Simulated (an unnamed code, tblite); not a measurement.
# The cluster Ru2H4+: spin-state energies by level

Aim: set other spin states of the cluster Ru2H4+ against its doublet, on many levels of theory.

Program: unnamed code, Gaussian basis. Level of theory: as each input shows. These are calculated values, not measurements.

Plan: quartet, relaxed (GFN1-xTB, GFN2-xTB, PBE0-D4/def2-TZVP, PBE-D4/def2-TZVP, r2SCAN-D4/def2-TZVP, BHLYP-D4/def2-TZVP, B2PLYP/def2-TZVP, revPBE-D4/def2-TZVP, ωB97X-V/def2-TZVP, LC-ωPBE/def2-TZVP, LC-ωPBE(0.10)/def2-TZVP, LC-ωPBE(0.15)/def2-TZVP, LC-ωPBE(0.20)/def2-TZVP, LC-ωPBE(0.30)/def2-TZVP, CCSD(T)/def2-TZVP, RPA/def2-TZVP); the doublet's energies come from earlier runs.

5 further runs of the same task are left out: 5 set aside as unsound or not needed.

## Step 1: The geometry

The doublet was relaxed beforehand with PBE-D4/def2-TZVP. At that level it is the lowest of the isomers that a small search found.

6 atoms, charge 1, spin multiplicity 2.

Atoms are counted from 1 here; the program's logs count them from 0.

Bond lengths: Ru1–Ru2 2.173 Å, Ru1–H4 1.562 Å, Ru1–H5 1.562 Å, Ru2–H3 1.562 Å, Ru2–H6 1.562 Å. Angles: Ru2–Ru1–H4 88.9°, Ru2–Ru1–H5 89.0°, H4–Ru1–H5 76.3°, Ru1–Ru2–H3 89.0°, Ru1–Ru2–H6 88.9°, H3–Ru2–H6 76.3°.

Geometry (Å):

```xyz
6
charge 1, multiplicity 2
Ru    0.2025    0.5357   -0.9232
Ru   -0.1973   -0.5265    0.9294
H    -0.9209    0.7470    1.4719
H     1.6881    0.7050   -0.4703
H     0.9054   -0.7455   -1.4757
H    -1.6778   -0.7157    0.4679
```

Ru takes a core potential in the def2 sets. No spin-orbit coupling is included. The ion is computed in the gas phase, without counter-ions or solvent.

## Step 2: Relaxing the quartet

Contents of in.yaml:

```yaml
crystal:
  periodic: [false, false, false]
  atoms:
    - {symbol: Ru, position_ang: [0.202475, 0.535701, -0.923249]}
    - {symbol: Ru, position_ang: [-0.197326, -0.526477, 0.929430]}
    - {symbol: H, position_ang: [-0.920875, 0.747003, 1.471889]}
    - {symbol: H, position_ang: [1.688075, 0.705038, -0.470266]}
    - {symbol: H, position_ang: [0.905418, -0.745536, -1.475665]}
    - {symbol: H, position_ang: [-1.677768, -0.715730, 0.467860]}
basis:
  gaussian: {orbitals: def2-TZVP}
total_charge: 1
magnetization: {spin_polarized: true, initial_magnetization: 3}
hamiltonian: {xc: pbe, dispersion: d4}
scf: {omitted_lower_state_checks: [starts]}
output: {orbitals: {seedname: orbitals}}
relax: {f_tol: 0.02, max_steps: 100}
```

On the command line:

```bash
dft run in.yaml --threads 4 --pin off --events-out ev --progress --plain --max-ram 3916MiB
```

Output:

```text
Functional definition: PBE
  name "PBE"
  cite "Perdew, Burke & Ernzerhof, Phys. Rev. Lett. 77, 3865 (1996) doi:10.1103/PhysRevLett.77.3865"
  parent pbe
  parameter kappa = 0.804
  parameter beta = 0.06672455060314922
  exchange = pbe_x(kappa = kappa, mu = beta*pi^2/3)
  correlation = pbe_c(beta = beta)
these checks for a lower state are left out or cut short: starts
884 factors; their error is unknown
mean field evaluation 1: about -5206.9869 eV, gradient 6.5e1 eV
mean field evaluation 2: about -5053.1562 eV, gradient 1.8e2 eV
mean field evaluation 4: about -5206.6716 eV, gradient 6.4e1 eV
mean field evaluation 8: about -5222.7920 eV, gradient 3.8e-1 eV
mean field evaluation 16: about -5222.7880 eV, gradient 1.1e-3 eV
mean field -5222.78795808 eV, -191.9339173267 hartree, gradient 3.2e-5 eV, S^2 3.767826; 0 other end points of the search recorded, 0 dependent functions left out
the calculation of the forces begins
reference -5222.78801742 eV, -191.9339195073 hartree; 19, 16 occupied and 85, 88 virtual orbitals, 884 factors
relax step   1: F+E_penalty+E_count = -5222.92033655 eV  Δ(F+E_penalty+E_count) = +0.000e0 eV  max|allowed force component| = 8.624e-1 eV/Å  Δτ_max = 0.0000 Å  (35 SCF iters, accepted)
these checks for a lower state are left out or cut short: starts, cluster_reference, orbital_swaps, neighbouring_geometries, increment
884 factors; their error is unknown
mean field -5222.81779383 eV, -191.9350137703 hartree, gradient 1.4e-5 eV, S^2 3.768937; 0 other end points of the search recorded, 0 dependent functions left out
the calculation of the forces begins
reference -5222.81785320 eV, -191.9350159520 hartree; 19, 16 occupied and 85, 88 virtual orbitals, 884 factors
relax step   2: F+E_penalty+E_count = -5222.94803636 eV  Δ(F+E_penalty+E_count) = -2.770e-2 eV  max|allowed force component| = 2.742e-1 eV/Å  Δτ_max = 0.1087 Å  (37 SCF iters, accepted)
these checks for a lower state are left out or cut short: starts, cluster_reference, orbital_swaps, neighbouring_geometries, increment
884 factors; their error is unknown
mean field evaluation 32: about -5222.8307 eV, gradient 4.5e-4 eV
mean field -5222.83069303 eV, -191.9354878070 hartree, gradient 2.5e-5 eV, S^2 3.768470; 0 other end points of the search recorded, 0 dependent functions left out
the calculation of the forces begins
reference -5222.83075229 eV, -191.9354899848 hartree; 19, 16 occupied and 85, 88 virtual orbitals, 884 factors
relax step   3: F+E_penalty+E_count = -5222.96201903 eV  Δ(F+E_penalty+E_count) = -1.398e-2 eV  max|allowed force component| = 5.656e-2 eV/Å  Δτ_max = 0.0385 Å  (36 SCF iters, accepted)
these checks for a lower state are left out or cut short: starts, cluster_reference, orbital_swaps, neighbouring_geometries, increment
884 factors; their error is unknown
mean field -5222.83141061 eV, -191.9355141778 hartree, gradient 1.4e-5 eV, S^2 3.768281; 0 other end points of the search recorded, 0 dependent functions left out
the calculation of the forces begins
reference -5222.83146993 eV, -191.9355163578 hartree; 19, 16 occupied and 85, 88 virtual orbitals, 884 factors
relax step   4: F+E_penalty+E_count = -5222.96282179 eV  Δ(F+E_penalty+E_count) = -8.028e-4 eV  max|allowed force component| = 1.770e-2 eV/Å  Δτ_max = 0.0116 Å  (35 SCF iters, accepted)
these checks for a lower state are left out or cut short: starts
884 factors; their error is unknown
mean field -5222.83141061 eV, -191.9355141778 hartree, gradient 1.4e-5 eV, S^2 3.768281; 0 other end points of the search recorded, 0 dependent functions left out
the calculation of the forces begins
reference -5222.83146993 eV, -191.9355163578 hartree; 19, 16 occupied and 85, 88 virtual orbitals, 884 factors
Total energy: -5222.96288111 eV, -191.9403456295 hartree
Atom 0 at     0.205782     0.542780    -0.944705 Å, force     0.000724    -0.013378     0.016544 eV/Å
Atom 1 at    -0.205093    -0.541514     0.945521 Å, force    -0.001724     0.011562    -0.017696 eV/Å
Atom 2 at    -0.985390     0.707553     1.484105 Å, force    -0.000403    -0.006131    -0.003026 eV/Å
Atom 3 at     1.714155     0.670367    -0.535271 Å, force    -0.004667    -0.003505    -0.003623 eV/Å
Atom 4 at     0.983241    -0.707866    -1.483676 Å, force     0.001917     0.006851     0.003158 eV/Å
Atom 5 at    -1.712697    -0.671320     0.534025 Å, force     0.004154     0.004600     0.004643 eV/Å
Dipole moment:     0.000104     0.000215     0.000146 e Å
Checks for a lower state left out: starts
```

It took 6.5 s on 4 threads of Arm Neoverse V2, shared host.

The steps of the relaxation:

```csv
step,energy from step 1 (eV),largest force component (eV/Å)
1,0.0000,0.8624
2,-0.0277,0.2742
3,-0.0417,0.0566
4,-0.0425,0.0177
```

Distances of close pairs at the start and the end, largest changes first:

```csv
bond,before (Å),after (Å),change (Å)
Ru1–Ru2,2.173,2.218,+0.045
Ru2–H3,1.562,1.568,+0.006
Ru2–H6,1.562,1.568,+0.006
Ru1–H4,1.562,1.568,+0.006
Ru1–H5,1.562,1.568,+0.006
```

## Step 3: Quartet, GFN1-xTB

Tight binding, by tblite at 300 K electronic temperature and without a spin-polarisation term:

```python
tblite.interface.Calculator('GFN1-xTB', numbers, positions, charge=1, uhf=3).singlepoint()
```

Energy -224.5653 eV.

## Step 4: Quartet, GFN2-xTB

Tight binding, by tblite at 300 K electronic temperature and without a spin-polarisation term:

```python
tblite.interface.Calculator('GFN2-xTB', numbers, positions, charge=1, uhf=3).singlepoint()
```

Energy -210.9260 eV.

## Step 5: Quartet, PBE0-D4/def2-TZVP

start.molden holds the orbitals of an earlier run on this state, given as this run's starting guess.

Contents of in.yaml:

```yaml
crystal:
  periodic: [false, false, false]
  atoms:
    - {symbol: Ru, position_ang: [0.205782, 0.542780, -0.944705]}
    - {symbol: Ru, position_ang: [-0.205093, -0.541514, 0.945521]}
    - {symbol: H, position_ang: [-0.985390, 0.707553, 1.484105]}
    - {symbol: H, position_ang: [1.714155, 0.670367, -0.535271]}
    - {symbol: H, position_ang: [0.983241, -0.707866, -1.483676]}
    - {symbol: H, position_ang: [-1.712697, -0.671320, 0.534025]}
basis:
  gaussian: {orbitals: def2-TZVP, initial_orbitals: start.molden}
total_charge: 1
magnetization: {spin_polarized: true, initial_magnetization: 3}
hamiltonian: {xc: pbe0, dispersion: d4}
output: {orbitals: {seedname: orbitals}}
```

Same command.

Output:

```text
Functional definition: PBE0
  name "PBE0"
  cite "Adamo & Barone, J. Chem. Phys. 110, 6158 (1999) doi:10.1063/1.478522"
  cite "Perdew, Burke & Ernzerhof, Phys. Rev. Lett. 77, 3865 (1996) doi:10.1103/PhysRevLett.77.3865"
  parent pbe
  parameter a = 0.25
  parameter kappa = 0.804
  parameter beta = 0.06672455060314922
  exchange = (1 - a)*pbe_x(kappa = kappa, mu = beta*pi^2/3) + a*exact_x
  correlation = pbe_c(beta = beta)
932 factors; their error is unknown
mean field evaluation 1: about -5219.3312 eV, gradient 4.0e0 eV
mean field evaluation 2: about -5219.4529 eV, gradient 1.6e-1 eV
mean field evaluation 4: about -5219.4813 eV, gradient 4.7e-3 eV
mean field evaluation 8: about -5219.5068 eV, gradient 6.7e-2 eV
mean field evaluation 16: about -5219.2091 eV, gradient 7.0e0 eV
mean field evaluation 32: about -5219.4813 eV, gradient 3.4e-3 eV
mean field evaluation 64: about -5219.2223 eV, gradient 3.4e0 eV
mean field -5219.50782430 eV, -191.8133746337 hartree, gradient 1.4e-5 eV, S^2 3.801672; 7 other end points of the search recorded, 0 dependent functions left out
reference -5219.50786556 eV, -191.8133761497 hartree; 19, 16 occupied and 85, 88 virtual orbitals, 932 factors
Total energy: -5219.61766011 eV, -191.8174110250 hartree
```

It took 8.5 s on 4 threads of Arm Neoverse V2, shared host.

HOMO -12.03 eV, LUMO -9.24 eV (over both spins); ⟨S²⟩ 3.802 (pure: 3.75).

## Step 6: Quartet, PBE-D4/def2-TZVP

Edit in.yaml of step 5 so:

```diff
@@ -13,3 +13,4 @@
 magnetization: {spin_polarized: true, initial_magnetization: 3}
-hamiltonian: {xc: pbe0, dispersion: d4}
+hamiltonian: {xc: pbe, dispersion: d4}
+scf: {omitted_lower_state_checks: [starts]}
 output: {orbitals: {seedname: orbitals}}
```

The command is unchanged.

Output:

```text
Functional definition: PBE
  name "PBE"
  cite "Perdew, Burke & Ernzerhof, Phys. Rev. Lett. 77, 3865 (1996) doi:10.1103/PhysRevLett.77.3865"
  parent pbe
  parameter kappa = 0.804
  parameter beta = 0.06672455060314922
  exchange = pbe_x(kappa = kappa, mu = beta*pi^2/3)
  correlation = pbe_c(beta = beta)
these checks for a lower state are left out or cut short: starts
884 factors; their error is unknown
mean field evaluation 1: about -5222.5077 eV, gradient 4.1e0 eV
mean field evaluation 2: about -5222.8079 eV, gradient 2.2e0 eV
mean field evaluation 4: about -5222.8308 eV, gradient 7.7e-2 eV
mean field evaluation 8: about -5222.8314 eV, gradient 1.5e-5 eV
mean field -5222.83141058 eV, -191.9355141767 hartree, gradient 1.5e-5 eV, S^2 3.768281; 0 other end points of the search recorded, 0 dependent functions left out
reference -5222.83146991 eV, -191.9355163567 hartree; 19, 16 occupied and 85, 88 virtual orbitals, 884 factors
Total energy: -5222.96288108 eV, -191.9403456283 hartree
Checks for a lower state left out: starts
```

Wall time 1.4 s (4 threads of Arm Neoverse V2, shared host).

Report: HOMO -10.94 eV, LUMO -10.41 eV (over both spins); ⟨S²⟩ 3.768 (pure: 3.75).

## Step 7: Quartet, r2SCAN-D4/def2-TZVP

Edit in.yaml of step 6 so:

```diff
@@ -13,3 +13,3 @@
 magnetization: {spin_polarized: true, initial_magnetization: 3}
-hamiltonian: {xc: pbe, dispersion: d4}
+hamiltonian: {xc: r2scan, dispersion: d4}
 scf: {omitted_lower_state_checks: [starts]}
```

Launched as before.

Output:

```text
Functional definition: r2SCAN
  name "r2SCAN"
  cite "Furness, Kaplan, Ning, Perdew & Sun, J. Phys. Chem. Lett. 11, 8208 (2020) doi:10.1021/acs.jpclett.0c02405"
  cite "Furness, Kaplan, Ning, Perdew & Sun, J. Phys. Chem. Lett. 11, 9248 (2020) doi:10.1021/acs.jpclett.0c03077"
  parent r2scan
  parameter k0 = 0.174
  parameter k1 = 0.065
  parameter a1 = 4.9479
  exchange = r2scan_x(k0 = k0, k1 = k1, a1 = a1)
  correlation = r2scan_c
these checks for a lower state are left out or cut short: starts
884 factors; their error is unknown
mean field evaluation 1: about -5223.2271 eV, gradient 3.0e0 eV
mean field evaluation 2: about -5223.3626 eV, gradient 1.3e0 eV
mean field evaluation 4: about -5223.3862 eV, gradient 2.0e-1 eV
mean field evaluation 8: about -5223.3887 eV, gradient 1.3e-4 eV
mean field -5223.38867699 eV, -191.9559933395 hartree, gradient 1.5e-5 eV, S^2 3.791933; 0 other end points of the search recorded, 0 dependent functions left out
reference -5223.38869745 eV, -191.9559940913 hartree; 19, 16 occupied and 85, 88 virtual orbitals, 884 factors
Total energy: -5223.41556847 eV, -191.9569815832 hartree
Checks for a lower state left out: starts
```

Wall time 2.9 s (4 threads of Arm Neoverse V2, shared host).

HOMO -11.15 eV, LUMO -10.17 eV (over both spins); ⟨S²⟩ 3.792 (pure: 3.75).

## Step 8: Quartet, BHLYP-D4/def2-TZVP

Edit in.yaml of step 7 so:

```diff
@@ -13,3 +13,3 @@
 magnetization: {spin_polarized: true, initial_magnetization: 3}
-hamiltonian: {xc: r2scan, dispersion: d4}
+hamiltonian: {xc: {name: BHLYP}, dispersion: d4}
 scf: {omitted_lower_state_checks: [starts]}
```

Same command.

Output:

```text
Functional definition: BHLYP
  name "BHLYP"
  cite "Becke, J. Chem. Phys. 98, 1372 (1993) doi:10.1063/1.464304"
  cite "Becke, Phys. Rev. A 38, 3098 (1988) doi:10.1103/PhysRevA.38.3098"
  cite "Lee, Yang & Parr, Phys. Rev. B 37, 785 (1988) doi:10.1103/PhysRevB.37.785"
  parameter a = 0.5
  exchange = (1 - a)*b88_x + a*exact_x
  correlation = lyp_c
these checks for a lower state are left out or cut short: starts
1066 factors; their error is unknown
mean field evaluation 1: about -5212.1567 eV, gradient 3.8e0 eV
mean field evaluation 2: about -5212.2297 eV, gradient 5.0e0 eV
mean field evaluation 4: about -5212.4340 eV, gradient 1.8e-1 eV
mean field evaluation 8: about -5212.4957 eV, gradient 2.8e-5 eV
mean field -5212.49568444 eV, -191.5556832468 hartree, gradient 5.8e-6 eV, S^2 3.855189; 0 other end points of the search recorded, 0 dependent functions left out
reference -5212.49585755 eV, -191.5556896083 hartree; 19, 16 occupied and 85, 88 virtual orbitals, 1066 factors
Total energy: -5212.69603321 eV, -191.5630459280 hartree
Checks for a lower state left out: starts
```

Run time: 4.4 s. Hardware: 4 threads of Arm Neoverse V2, shared host.

HOMO -13.54 eV, LUMO -7.49 eV (over both spins); ⟨S²⟩ 3.855 (pure: 3.75).

## Step 9: Quartet, B2PLYP/def2-TZVP

Edit in.yaml of step 8 so:

```diff
@@ -13,4 +13,3 @@
 magnetization: {spin_polarized: true, initial_magnetization: 3}
-hamiltonian: {xc: {name: BHLYP}, dispersion: d4}
+hamiltonian: {xc: {name: B2PLYP}}
 scf: {omitted_lower_state_checks: [starts]}
-output: {orbitals: {seedname: orbitals}}
```

Launched as before.

Output:

```text
Functional definition: B2PLYP
  name "B2PLYP"
  cite "Grimme, J. Chem. Phys. 124, 034108 (2006) doi:10.1063/1.2148954"
  cite "Becke, Phys. Rev. A 38, 3098 (1988) doi:10.1103/PhysRevA.38.3098"
  cite "Lee, Yang & Parr, Phys. Rev. B 37, 785 (1988) doi:10.1103/PhysRevB.37.785"
  parameter a = 0.53
  parameter c = 0.27
  exchange = (1 - a)*b88_x + a*exact_x
  correlation = (1 - c)*lyp_c + c*(mp2_os + mp2_ss)
these checks for a lower state are left out or cut short: starts
938 factors; integrals over basis functions are off by at most 9.3e-4 eV
mean field evaluation 1: about -5202.8010 eV, gradient 3.8e0 eV
mean field evaluation 2: about -5202.9741 eV, gradient 4.9e0 eV
mean field evaluation 4: about -5203.3120 eV, gradient 8.3e-1 eV
mean field evaluation 8: about -5203.3296 eV, gradient 4.5e-3 eV
mean field -5203.32958858 eV, -191.2188354368 hartree, gradient 2.3e-6 eV, S^2 3.877219; 0 other end points of the search recorded, 0 dependent functions left out
reference -5203.32975054 eV, -191.2188413889 hartree; 19, 16 occupied and 85, 88 virtual orbitals, 938 factors
second order -35.85565299 eV of doubles, -0.00000000 eV of singles
Total energy: -5213.01077685 eV, -191.5746125436 hartree
Checks for a lower state left out: starts
```

Wall time 3.6 s (4 threads of Arm Neoverse V2, shared host).

Report: ⟨S²⟩ 3.877 (pure: 3.75).

## Step 10: Quartet, revPBE-D4/def2-TZVP

Edit in.yaml of step 9 so:

```diff
@@ -13,3 +13,4 @@
 magnetization: {spin_polarized: true, initial_magnetization: 3}
-hamiltonian: {xc: {name: B2PLYP}}
+hamiltonian: {xc: {name: revPBE}, dispersion: d4}
 scf: {omitted_lower_state_checks: [starts]}
+output: {orbitals: {seedname: orbitals}}
```

Launched as before.

Output:

```text
Functional definition: revPBE
  name "revPBE"
  cite "Zhang & Yang, Phys. Rev. Lett. 80, 890 (1998) doi:10.1103/PhysRevLett.80.890"
  cite "Perdew, Burke & Ernzerhof, Phys. Rev. Lett. 77, 3865 (1996) doi:10.1103/PhysRevLett.77.3865"
  parameter kappa = 1.245
  parameter beta = 0.06672455060314922
  exchange = pbe_x(kappa = kappa, mu = beta*pi^2/3)
  correlation = pbe_c(beta = beta)
these checks for a lower state are left out or cut short: starts
884 factors; their error is unknown
mean field evaluation 1: about -5224.8058 eV, gradient 4.7e0 eV
mean field evaluation 2: about -5225.0889 eV, gradient 1.9e0 eV
mean field evaluation 4: about -5225.1135 eV, gradient 1.1e-1 eV
mean field evaluation 8: about -5225.1144 eV, gradient 1.5e-5 eV
mean field -5225.11438655 eV, -192.0194119961 hartree, gradient 1.5e-5 eV, S^2 3.769496; 0 other end points of the search recorded, 0 dependent functions left out
reference -5225.11446204 eV, -192.0194147701 hartree; 19, 16 occupied and 85, 88 virtual orbitals, 884 factors
Total energy: -5225.47187770 eV, -192.0325495533 hartree
Checks for a lower state left out: starts
```

Run time: 1.3 s. Hardware: 4 threads of Arm Neoverse V2, shared host.

From the report: HOMO -10.89 eV, LUMO -10.33 eV (over both spins); ⟨S²⟩ 3.769 (pure: 3.75).

## Step 11: Quartet, ωB97X-V/def2-TZVP

Edit in.yaml of step 10 so:

```diff
@@ -13,3 +13,3 @@
 magnetization: {spin_polarized: true, initial_magnetization: 3}
-hamiltonian: {xc: {name: revPBE}, dispersion: d4}
+hamiltonian: {xc: {name: wB97X-V}}
 scf: {omitted_lower_state_checks: [starts]}
```

Same command.

Output:

```text
Functional definition: wB97X-V
  name "wB97X-V"
  cite "Mardirossian & Head-Gordon, Phys. Chem. Chem. Phys. 16, 9904 (2014) doi:10.1039/C3CP54374A"
  cite "Becke, J. Chem. Phys. 107, 8554 (1997) doi:10.1063/1.475007"
  cite "Vydrov & Van Voorhis, J. Chem. Phys. 133, 244103 (2010) doi:10.1063/1.3521275"
  parameter omega = 0.3/bohr
  parameter cx = 0.167
  parameter cx1 = 0.603
  parameter cx2 = 1.194
  parameter css0 = 0.556
  parameter css1 = -0.257
  parameter cos0 = 1.219
  parameter cos1 = -1.850
  parameter b = 6.0
  parameter c = 0.01
  exchange = spin_sum(e_x_unif_sr(omega)*poly(b97_u_x, 1 - cx, cx1, cx2)) + cx*exact_x_sr(omega) + exact_x_lr(omega)
  correlation = spin_sum(e_c_pw_same_spin*poly(b97_u_same, css0, css1))
      + integral(e_c_pw_opposite_spin*poly(b97_u_opposite, cos0, cos1)) + vv10(b, c)
these checks for a lower state are left out or cut short: starts
906 factors; their error is unknown
244 factors; integrals over basis functions are off by at most 1.6e-5 eV
mean field evaluation 1: about -5217.0381 eV, gradient 2.9e0 eV
mean field evaluation 2: about -5217.1579 eV, gradient 1.5e0 eV
mean field evaluation 4: about -5217.1867 eV, gradient 6.4e-2 eV
mean field evaluation 8: about -5217.1869 eV, gradient 2.2e-5 eV
mean field -5217.18691483 eV, -191.7280827838 hartree, gradient 2.2e-5 eV, S^2 3.811033; 0 other end points of the search recorded, 0 dependent functions left out
reference -5217.18691273 eV, -191.7280827067 hartree; 19, 16 occupied and 85, 88 virtual orbitals, 906 factors
Total energy: -5217.18691273 eV, -191.7280827067 hartree
Checks for a lower state left out: starts
```

Run time: 16 s. Hardware: 4 threads of Arm Neoverse V2, shared host.

From the report: HOMO -14.58 eV, LUMO -6.73 eV (over both spins); ⟨S²⟩ 3.811 (pure: 3.75).

## Step 12: Quartet, LC-ωPBE/def2-TZVP

Edit in.yaml of step 11 so:

```diff
@@ -13,3 +13,3 @@
 magnetization: {spin_polarized: true, initial_magnetization: 3}
-hamiltonian: {xc: {name: wB97X-V}}
+hamiltonian: {xc: {name: LC-wPBE}}
 scf: {omitted_lower_state_checks: [starts]}
```

Launched as before.

Output:

```text
Functional definition: LC-wPBE
  name "LC-wPBE"
  cite "Vydrov & Scuseria, J. Chem. Phys. 125, 234109 (2006) doi:10.1063/1.2409292"
  cite "Heyd & Scuseria, J. Chem. Phys. 120, 7274 (2004) doi:10.1063/1.1668634"
  cite "Ernzerhof & Perdew, J. Chem. Phys. 109, 3313 (1998) doi:10.1063/1.476928"
  cite "Perdew, Burke & Ernzerhof, Phys. Rev. Lett. 77, 3865 (1996) doi:10.1103/PhysRevLett.77.3865"
  parent pbe
  parameter omega = 0.4/bohr
  exchange = pbe_x_sr(omega) + exact_x_lr(omega)
  correlation = pbe_c
these checks for a lower state are left out or cut short: starts
884 factors; their error is unknown
288 factors; integrals over basis functions are off by at most 4.3e-5 eV
mean field evaluation 1: about -5220.0022 eV, gradient 3.6e0 eV
mean field evaluation 2: about -5220.1821 eV, gradient 3.4e0 eV
mean field evaluation 4: about -5220.2645 eV, gradient 5.7e-2 eV
mean field evaluation 8: about -5220.2596 eV, gradient 1.7e-5 eV
mean field -5220.25956607 eV, -191.8410006340 hartree, gradient 1.7e-5 eV, S^2 3.836146; 0 other end points of the search recorded, 0 dependent functions left out
reference -5220.25956608 eV, -191.8410006344 hartree; 19, 16 occupied and 85, 88 virtual orbitals, 884 factors
Total energy: -5220.25956608 eV, -191.8410006344 hartree
Checks for a lower state left out: starts
```

Wall time 4.2 s (4 threads of Arm Neoverse V2, shared host).

Report: HOMO -14.91 eV, LUMO -6.24 eV (over both spins); ⟨S²⟩ 3.836 (pure: 3.75).

[end of part 1 of 2]
